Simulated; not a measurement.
# C₃H₅NSi: a short trajectory

What does C₃H₅NSi do in its first 30 fs with a Langevin thermostat, with the temperature set to 700 K?

Computed with an electronic-structure code, Gaussian basis. Level: PBE/6-31G*.

**1. Structure used throughout**

The geometry comes from an earlier relaxation with PBE0-D4 in a triple-zeta def2 set; it is a stationary point, not always the lowest conformer.

SMILES `C1=C[SiH2]C=N1`, 10 atoms, charge 0, spin multiplicity 1.

Atoms are counted from 1 here; the program's logs count them from 0.

Bond lengths: C1–C2 1.339 Å, C1–N5 1.428 Å, C1–H6 1.086 Å, C2–Si3 1.850 Å, C2–H7 1.081 Å, Si3–C4 1.894 Å, Si3–H8 1.487 Å, Si3–H9 1.487 Å, C4–N5 1.279 Å, C4–H10 1.089 Å. Angles: C2–C1–N5 120.9°, C2–C1–H6 124.7°, N5–C1–H6 114.5°, C1–C2–Si3 105.8°, C1–C2–H7 122.0°, Si3–C2–H7 132.1°, C2–Si3–C4 89.0°, C2–Si3–H8 115.4°, C2–Si3–H9 115.4°, C4–Si3–H8 113.5°, C4–Si3–H9 113.5°, H8–Si3–H9 109.1°, Si3–C4–N5 110.9°, Si3–C4–H10 131.1°, N5–C4–H10 118.0°, C1–N5–C4 113.4°.

**2. The run**

Contents of in.yaml:

```yaml
crystal:
  periodic: [false, false, false]
  atoms:
    - {symbol: C, position_ang: [-1.045896, 0.791968, -0.462732]}
    - {symbol: C, position_ang: [-1.140748, -0.356522, 0.219754]}
    - {symbol: Si, position_ang: [0.598744, -0.905613, 0.529124]}
    - {symbol: C, position_ang: [1.211549, 0.632566, -0.389867]}
    - {symbol: N, position_ang: [0.228552, 1.340757, -0.800723]}
    - {symbol: H, position_ang: [-1.892799, 1.379479, -0.803189]}
    - {symbol: H, position_ang: [-2.095382, -0.788545, 0.485399]}
    - {symbol: H, position_ang: [0.989978, -2.182057, -0.125435]}
    - {symbol: H, position_ang: [1.009597, -0.945107, 1.957602]}
    - {symbol: H, position_ang: [2.219404, 0.981976, -0.606936]}
basis:
  gaussian: {orbitals: "6-31G*"}
hamiltonian: {xc: {name: PBE}}
md: {timestep: 1 fs, n_steps: 30, ensemble: nvt_langevin, temperature: 700, initial_velocities: maxwell_boltzmann, friction: 0.01, seed: 370}
```

On the command line:

```sh
> dft run in.yaml --threads 2 --pin off --events-out ev --progress --plain --max-ram 4352MiB
```

Log, shortened:

```text
Functional definition: PBE
  name "PBE"
  cite "Perdew, Burke & Ernzerhof, Phys. Rev. Lett. 77, 3865 (1996) doi:10.1103/PhysRevLett.77.3865"
  parent pbe
[...]
1091 factors; their error is unknown
[...]
mean field -12547.94006989 eV, -461.1282922692 hartree, gradient 7.7e-6 eV, S^2 0.000000; 0 other end points of the search recorded, 0 dependent functions left out
[...]
reference -12547.94009985 eV, -461.1282933703 hartree; 22, 22 occupied and 67, 67 virtual orbitals, 1091 factors
md step     0: t =     0.00 fs  T =   630.0 K  F+E_penalty+E_count = -12547.94006989 eV  E_kin = 0.814338 eV  (31 SCF iters)
[...]
md step     7: t =     7.00 fs  T =   586.7 K  F+E_penalty+E_count = -12547.50983542 eV  E_kin = 0.758329 eV  (32 SCF iters)
[...]
md step    14: t =    14.00 fs  T =   390.1 K  F+E_penalty+E_count = -12547.09194083 eV  E_kin = 0.504221 eV  (33 SCF iters)
[...]
md step    21: t =    21.00 fs  T =   652.0 K  F+E_penalty+E_count = -12547.30402758 eV  E_kin = 0.842749 eV  (33 SCF iters)
[...]
md step    28: t =    28.00 fs  T =   620.2 K  F+E_penalty+E_count = -12547.44823095 eV  E_kin = 0.801714 eV  (33 SCF iters)
[...]
md step    29: t =    29.00 fs  T =   693.4 K  F+E_penalty+E_count = -12547.50724716 eV  E_kin = 0.896346 eV  (33 SCF iters)
[...]
md step    30: t =    30.00 fs  T =   734.5 K  F+E_penalty+E_count = -12547.48694039 eV  E_kin = 0.949379 eV  (53 SCF iters)
Total energy: -12547.48697053 eV, -461.1116411747 hartree
Atom 0 at    -1.052608     0.715642    -0.510107 Å, force    -0.031176     1.615427    -0.239399 eV/Å
Atom 1 at    -1.123564    -0.175899     0.493418 Å, force    -0.416333    -0.315364     0.602526 eV/Å
Atom 2 at     0.551635    -0.917418     0.632911 Å, force     0.597955     1.999652    -0.319335 eV/Å
Atom 3 at     1.189914     0.603039    -0.454045 Å, force    -0.262140    -1.064494    -0.286603 eV/Å
Atom 4 at     0.213686     1.177347    -1.075781 Å, force    -1.119786    -0.354902     0.516767 eV/Å
Atom 5 at    -1.890516     1.350817    -0.814498 Å, force    -0.220647    -0.108271    -0.163845 eV/Å
Atom 6 at    -2.005921    -0.268931     1.132768 Å, force    -0.191246    -0.324535    -0.394527 eV/Å
Atom 7 at     0.627890    -2.061626    -0.260920 Å, force     0.339312    -0.944066    -0.171758 eV/Å
Atom 8 at     1.256442    -0.892494     1.923250 Å, force     0.129669    -0.493544     0.514986 eV/Å
Atom 9 at     2.151439     0.912810    -0.812728 Å, force     1.174392    -0.009903    -0.058812 eV/Å
Dipole moment:    -0.014408    -0.257184     0.287973 e Å
```

It took 59 s on 2 threads of Arm Neoverse V1, shared host.

**3. The trajectory**

One row in 2; energies are counted from the first frame:

```tsv
time (fs)	T (K)	potential (meV)	C4–H10 (Å)
0.0	630	0.0	1.089
2.0	574	150.0	1.175
4.0	546	295.1	1.190
6.0	575	337.7	1.119
8.0	510	596.0	1.021
10.0	458	665.6	1.033
12.0	541	704.9	1.140
14.0	390	848.1	1.211
16.0	394	792.3	1.194
18.0	593	596.8	1.102
20.0	625	650.5	1.021
22.0	588	556.6	1.059
24.0	661	480.0	1.156
26.0	570	559.1	1.206
28.0	620	491.8	1.167
30.0	734	453.1	1.072
```

Positions (Å) and forces (eV/Å) at 30.0 fs:

```xyz
10

C    -1.053    0.716   -0.510   -0.031    1.615   -0.239
C    -1.124   -0.176    0.493   -0.416   -0.315    0.603
Si    0.552   -0.917    0.633    0.598    2.000   -0.319
C     1.190    0.603   -0.454   -0.262   -1.064   -0.287
N     0.214    1.177   -1.076   -1.120   -0.355    0.517
H    -1.891    1.351   -0.814   -0.221   -0.108   -0.164
H    -2.006   -0.269    1.133   -0.191   -0.325   -0.395
H     0.628   -2.062   -0.261    0.339   -0.944   -0.172
H     1.256   -0.892    1.923    0.130   -0.494    0.515
H     2.151    0.913   -0.813    1.174   -0.010   -0.059
```

**4. What came out**

| quantity | value |
| --- | --- |
| length | 30 steps of 1.0 fs |
| temperature, first and last frame | 630, 734 K |
| temperature, second half | mean 593 K, from 358 to 734 K |
| swing of the potential | 858 meV |
| range of C4–H10 | 1.008 to 1.215 Å |

What this shows: The temperature starts at 630 K and ranges from 358 to 734 K; in so small a system it swings widely. C4–H10 swings most, by 0.21 Å; no bond breaks. A run of 30 fs gives no averages.
